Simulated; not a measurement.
# Sb: stress in a strained cell

Aim: deform Sb (zz strain of +3 %) and compute stress, forces and field gradients with LAPW, PAW and all-electron datasets made for the crystal.

Computed with an electronic-structure code (DFT PBE, scalar-relativistic, unless a step's input says otherwise).

## (1) The system as given

Symmetry: P6_3/mmc, No. 194, hexagonal system. Conventional cell: a = 3.369 Å, b = 3.369 Å, c = 5.330 Å, α = 90.00°, β = 90.00°, γ = 120.00°. Sb (site symmetry -6m2) is surrounded by 12 Sb at 3.30 to 3.37 Å.

As a file:

```cif
data_structure
_symmetry_space_group_name_H-M 'P 1'
_symmetry_Int_Tables_number 1
_cell_length_a 3.3690
_cell_length_b 3.3690
_cell_length_c 5.3300
_cell_angle_alpha 90.000
_cell_angle_beta 90.000
_cell_angle_gamma 120.000
_cell_volume 52.39
loop_
_atom_site_label
_atom_site_type_symbol
_atom_site_fract_x
_atom_site_fract_y
_atom_site_fract_z
_atom_site_occupancy
Sb1 Sb 0.33333 0.66667 0.25000 1
Sb2 Sb 0.66667 0.33333 0.75000 1
```

Atoms are numbered in the order of the input: Sb1, Sb2.

## (2) The deformed structure

Space group P6_3/mmc before, P6_3/mmc after.

## (3) LAPW, all electrons

The input, input.yaml:

```yaml
crystal:
  lattice:
    - [3.3690001795, 0.0, 0.0]
    - [-1.6845000898, 2.9176397408, 0.0]
    - [0.0, 0.0, 5.4899]
  atoms:
    - { symbol: Sb, position: [0.3333333333, 0.6666666667, 0.25] }
    - { symbol: Sb, position: [0.6666666667, 0.3333333333, 0.75] }
kpoints:
  mp_grid: { grid: [12, 12, 7] }
  band_path:
    path:
      - [0.0, 0.0, 0.0]
      - [0.5, 0.0, 0.0]
      - [0.3333333333, 0.3333333333, 0.0]
      - [0.0, 0.0, 0.0]
      - [0.0, 0.0, 0.5]
      - [0.5, 0.0, 0.5]
      - [0.3333333333, 0.3333333333, 0.5]
      - [0.0, 0.0, 0.5]
      - [0.5, 0.0, 0.5]
    npoints: 5
scf:
  occupations: { method: fermi_dirac, width: 0.05 }
hamiltonian:
  xc: pbe
  pseudopotentials: { kind: all_electron, lapw: { basis_error: 0.0005 } }
output:
  forces: true
  stress: true
  eigenvalues: true
```

Run with:

```console
> dft run input.yaml --threads 1 --pin off --max-ram 3072MiB --backend cpu --events-out ev --progress --plain --runs-dir out
```

Output (excerpt; [...] marks lines left out):

```text
LAPW: plane waves up to 6.650 Å⁻¹, error target 5.0e-4 eV per atom; small_component_spin mean_spin; Sb in spheres of 1.682 Å, 23 of its electrons in bands, Dirac shells []
[...]
Pseudopotentials: kind: all_electron
Pseudopotential: Sb, LAPW, valence charge 23, Koelling and Harmon's equation, gaussian nucleus
Functional definition: PBE
[...]
Crystal: 2 atoms, lattice volume = 53.963 Å³
Basis set: ecut = 168.48835171136588 eV, 263 PW (Γ), exchange–correlation at level 2
Bands: 28, of which v1, the nominal top of the filled ones, is band 23 counted from 1 (22 counted from 0)
Symmetry: 24 space group operations
Space group: P63/mmc (ITA 194), of the structure as read, at distance tolerance 3.8e-5 Å
k-points: 76 of 1008
[...]
SCF iter   1: F=—  HF=-352735.830406 eV  |F-HF|=—  |Δ(HF+E_count)|=         —  Δρ=4.27e-3  dr2=6.14e-3  ethr=1.32e-5  ⟨swp⟩=3.8  Hψ=15173  notcnv=0
[...]
SCF iter   7: F=-352735.817129 eV  HF=-352735.817129 eV  |F-HF|=1.19e-8  |Δ(HF+E_count)|=   2.33e-7  Δρ=7.51e-6  dr2=3.37e-8  ethr=1.02e-9  ⟨swp⟩=3.0  Hψ=6523  notcnv=0
[...]
NSCF: frozen V_eff on 41 k-points
SCF converged after 7 iterations
Free energy (F): -352735.817129 eV
[...]
E sigma→0 (E₀):  -352735.811286 eV
Entropy (-TS):   -0.011686 eV (-5.843 meV/atom)
Fermi energy:    14.622028 eV
[...]
--- Forces (eV/Å), atoms counted from 1 ---
  atom   1  Sb    -0.00000000    -0.00000000     0.00000000
  atom   2  Sb     0.00000000     0.00000000     0.00000000
[...]
--- Stress (GPa, compression-positive) ---
        1.263100       0.000000       0.000000
        0.000000       1.263100       0.000000
        0.000000       0.000000       0.561715
  P = ⅓ Tr σ = 1.0293 GPa (10.293 kbar)
--- Band table (eV; the first three rows and the last of 76) ---
[...]
```

Run time: 9.6 s. Hardware: 1 thread of Intel Xeon 6975P-C (Granite Rapids), shared host; peak memory 0.41 GiB.

Read from it: pressure 1.03 GPa; no gap.

## (4) PAW with frozen cores

The input, input.yaml:

```yaml
crystal:
  lattice:
    - [3.3690001795, 0.0, 0.0]
    - [-1.6845000898, 2.9176397408, 0.0]
    - [0.0, 0.0, 5.4899]
  atoms:
    - { symbol: Sb, position: [0.3333333333, 0.6666666667, 0.25] }
    - { symbol: Sb, position: [0.6666666667, 0.3333333333, 0.75] }
kpoints:
  mp_grid: { grid: [12, 12, 7] }
scf:
  occupations: { method: fermi_dirac, width: 0.05 }
hamiltonian:
  xc: pbe
  pseudopotentials: { kind: paw }
output:
  forces: true
  stress: true
  eigenvalues: true
  efg: { contact_densities: true }
```

Run with:

```console
> dft run input.yaml --threads 1 --pin off --max-ram 3072MiB --backend cpu --events-out ev --progress --plain --runs-dir out
```

Output (excerpt; [...] marks lines left out):

```text
Sb: output.efg is read without spin–orbit coupling, which moves field gradients at and beside such atoms by some per cent and up to a factor of two; PAW files take it under magnetization.noncollinear and magnetization.spin_orbit
[...]
Pseudopotentials: kind: paw
Pseudopotential: Sb, paw, valence charge 15, recommended cutoff 420 eV (normal)
[... 1 set-up line as earlier in the session ...]
[...]
Crystal: 2 atoms, lattice volume = 53.963 Å³
Basis set: ecut = 420 eV, 1087 PW (Γ), exchange–correlation on 48×48×80 points (8 copies of the dense FFT grid, shifted against one another)
Bands: 19, of which v1, the nominal top of the filled ones, is band 15 counted from 1 (14 counted from 0)
[... 2 set-up lines as earlier in the session ...]
k-points: 76 of 1008
[...]
  atom   1  Sb    -0.00000000    -0.00000000     0.00000000
  atom   2  Sb     0.00000000     0.00000000     0.00000000
[...]
--- Stress (GPa, compression-positive) ---
        1.257905      -0.000000       0.000000
       -0.000000       1.257905       0.000000
        0.000000       0.000000       0.561439
  P = ⅓ Tr σ = 1.0257 GPa (10.257 kbar)
--- PAW observables at the nuclei: V_zz in 10²¹ V/m², potentials from the cell's mean, atoms counted from 1 ---
  atom   1  Sb V_zz =    +2.136793   η = 0.0000   by run symmetry: allowed
            electrostatic potential = -8411.633800 V   contact ρ = 1350150.406112 e/Å³
  atom   2  Sb V_zz =    +2.136793   η = 0.0000   by run symmetry: allowed
            electrostatic potential = -8411.633800 V   contact ρ = 1350150.406112 e/Å³
--- Band table (eV; the first three rows and the last of 76) ---
  k-point 0: bands = ["-17.6769", "-17.6678", "-17.6596", "-17.6596", "-17.6554", "-17.6554", "-17.6515", "-17.6515", "-17.6018", "-17.6018", "-1.2624", "2.5156", "5.8490", "15.1919", "15.1919", "16.8204", "16.8204", "17.0646", "19.4372"]
[...]
```

Run time: 2.4 s. Hardware: 1 thread of Intel Xeon 6975P-C (Granite Rapids), shared host; peak memory 0.44 GiB.

This run gives: pressure 1.03 GPa; no gap; Vzz Sb1 2.14 (η = 0.00) (10²¹ V/m²).

## (5) All-electron PAW on datasets made for the crystal

input.yaml, as its differences from that of step 4:

```diff
@@ -14,3 +14,3 @@
   xc: pbe
-  pseudopotentials: { kind: paw }
+  pseudopotentials: { kind: all_electron, datasets: crystal }
 output:
```

Run with:

```console
> dft run input.yaml --threads 1 --pin off --max-ram 3072MiB --backend cpu --events-out ev --progress --plain --runs-dir out
```

Output (excerpt; [...] marks lines left out):

```text
[...]
Sb: output.efg is read without spin–orbit coupling, which moves field gradients at and beside such atoms by some per cent and up to a factor of two; PAW files take it under magnetization.noncollinear and magnetization.spin_orbit
[...]
[... 1 set-up line as earlier in the session ...]
Pseudopotential: Sb, paw, valence charge 15, recommended cutoff 160 eV (normal), Koelling and Harmon's equation, gaussian nucleus
[... 1 set-up line as earlier in the session ...]
[...]
Crystal: 2 atoms, lattice volume = 53.963 Å³
Basis set: ecut = 160 eV, 251 PW (Γ), exchange–correlation on 30×30×48 points (8 copies of the dense FFT grid, shifted against one another)
Bands: 9, of which v1, the nominal top of the filled ones, is band 5 counted from 1 (4 counted from 0)
[... 2 set-up lines as earlier in the session ...]
k-points: 76 of 1008
[...]
        0.000000       1.263240       0.000000
        0.000000       0.000000       0.563336
  P = ⅓ Tr σ = 1.0299 GPa (10.299 kbar)
  It holds what live shells' own plane waves past their cutoff add
--- PAW observables at the nuclei: V_zz in 10²¹ V/m², potentials from the cell's mean, atoms counted from 1 ---
  atom   1  Sb V_zz =    +2.140136   η = 0.0000   by run symmetry: allowed
            electrostatic potential = -8411.604664 V   contact ρ = 1350035.394479 e/Å³
  atom   2  Sb V_zz =    +2.140136   η = 0.0000   by run symmetry: allowed
            electrostatic potential = -8411.604664 V   contact ρ = 1350035.394479 e/Å³
--- Band table (eV; the first three rows and the last of 76) ---
  k-point 0: bands = ["1.6867", "5.4636", "8.7954", "18.1379", "18.1379", "19.7660", "19.7660", "20.0100", "22.3954"]
[...]
  guard bands above this table: 0 of the run's 9 bands, where the rule asks 2: the bands that hold charge and the lowest empty level above them stay in the table. A level can be missing at the table's top as with no guard band: raise scf.n_extra_bands
```

It took 3.4 s on 1 thread of Intel Xeon 6975P-C (Granite Rapids), shared host; peak memory 0.44 GiB.

Read from it: pressure 1.03 GPa; no gap; Vzz Sb1 2.14 (η = 0.00) (10²¹ V/m²).

## (6) Side by side

Stress (GPa, compression positive):

```csv
method,xx,yy,zz,yz,xz,xy
LAPW,1.26,1.26,0.56,0.00,0.00,0.00
PAW,1.26,1.26,0.56,0.00,0.00,0.00
crystal datasets,1.26,1.26,0.56,0.00,0.00,0.00
```

| method | pressure (GPa) | Vzz Sb1 (10²¹ V/m²) | SCF cycles, all passes |
| --- | --- | --- | --- |
| LAPW | 1.03 | – | 7 |
| PAW | 1.03 | 2.14 | 6 |
| crystal datasets | 1.03 | 2.14 | 6 |

## (7) Outcome

| quantity | value |
| --- | --- |
| pressure | LAPW 1.03, PAW 1.03, crystal datasets 1.03 GPa |
| largest shear or deviatoric stress (LAPW) | 0.47 GPa |

The largest part of the stress beyond the pressure is 0.47 GPa in size, in the zz component; the atoms are carried along and not relaxed. No run of the undeformed cell stands beside it, so the pressure holds what the given cell had before the change. PAW: stress within 0.01 GPa of LAPW. Crystal datasets: stress within 0.01 GPa of LAPW. Spin-orbit coupling is left out, though the cell holds Sb; in elements this heavy it can shift bands and gaps by tenths of an eV.
